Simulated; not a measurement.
**TePb2S: equation of state with LDA**

The system is TePb2S.

```
Pb Te S
1.0
     2.22198    1.28286    7.25989
    -2.22198    1.28286    7.25989
     0.00000   -2.56572    7.25989
Pb Te S
2 1 1
Cartesian
  0.0000 0.0000 5.6254
  0.0000 0.0000 16.1542
  0.0000 0.0000 10.8898
  0.0000 0.0000 0.0000
```

The cell comes from a database or a generator and needn't be the stable form of this composition.

| Quantity | Value |
| --- | --- |
| Program | unnamed code |
| Task | equation of state |
| Functional | LDA |
| Potentials or basis | all-electron LAPW, scalar-relativistic |
| Basis error allowed | 0.002 eV/atom |
| k mesh | 7 × 7 × 7 |
| Occupations | fermi-dirac, width 0.05 eV |
| Spin | no spin polarisation |

| Quantity | Value |
| --- | --- |
| Equilibrium volume | 28.49 Å³/atom (rough: see the caveat) |
| Bulk modulus at fixed shape and positions | 56 GPa (rough) |

Energy against volume, from the lowest point:
```csv
volume (Å³/atom),energy (meV/atom)
29.179,0.00
29.800,6.98
30.420,17.68
31.041,31.64
31.662,48.51
32.283,67.95
32.904,89.68
```


Caveat: the minimum lies near or beyond the end of the volumes run; the cell was scaled at fixed shape and fractional positions, which overstates the stiffness of a crystal with free parameters, most of all of layers and chains. Spin-orbit coupling is left out, which matters for the levels of Pb, Te.

A run of the LDA equation of state behind this (4 atoms in its input) needed 1.7 min (wall time) on 2 threads of Intel Xeon Platinum 8488C (Sapphire Rapids). The host was shared, so the time is rough. The program was a development build.
